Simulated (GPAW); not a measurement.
The system is PbO (Litharge).

```
Pb O
1.0
     3.99000    0.00000    0.00000
     0.00000    3.99000    0.00000
     0.00000    0.00000    5.01000
Pb O
2 2
Direct
  0.50000 0.00000 0.76000
  0.00000 0.50000 0.24000
  0.50000 0.50000 0.00000
  0.00000 0.00000 0.00000
```

- Program: GPAW 26.7.0
- Task: relaxation of cell and atoms
- Functional: SOGGA
- Potentials or basis: PAW data sets generated in the run's folder for this functional
- Cutoff: 800 eV
- Basis: pw
- k mesh: 4 × 4 × 4
- Occupations: fermi-dirac, width 0.05 eV
- Spin: no spin polarisation

At the start: pressure -1.7 GPa; volume 19.94 Å³/atom.

Where does the relaxation end?

Over 7 steps the energy falls by 2.9 meV/atom and the volume is 19.73 Å³/atom (-1.0 %); space group P4/nmm (No. 129, to 0.05 Å).

Step by step:
| step | energy change (eV) | largest force (eV/Å) | pressure (GPa) | volume (Å³) |
| --- | --- | --- | --- | --- |
| 1 | 0.0000 | 0.4101 | -1.74 | 79.76 |
| 2 | -0.0057 | 0.2871 | -1.26 | 79.57 |
| 3 | -0.0112 | 0.0140 | -0.05 | 79.12 |
| 4 | -0.0113 | 0.0077 | -0.07 | 79.12 |
| 5 | -0.0114 | 0.0229 | -0.09 | 79.06 |
| 6 | -0.0115 | 0.0272 | -0.03 | 78.99 |
| 7 | -0.0115 | 0.0163 | 0.06 | 78.93 |

Final structure:
```xyz
4
Lattice="3.9692 0.0000 0.0000 0.0000 3.9692 0.0000 0.0000 0.0000 5.0101" Properties=species:S:1:pos:R:3 pbc="T T T"
Pb    1.9846    0.0000    3.8249
Pb    0.0000    1.9846    1.1851
O     1.9846    1.9846    0.0000
O     0.0000    0.0000    0.0000
```

Caveat: the k mesh is coarse; the real-space grid changes only in steps as the cell moves.

Cost: the SOGGA cell relaxation behind this (4 atoms in its input) needed 4.8 min (wall time) on one thread of Intel Xeon Platinum 8488C (Sapphire Rapids). The host was shared with other jobs.
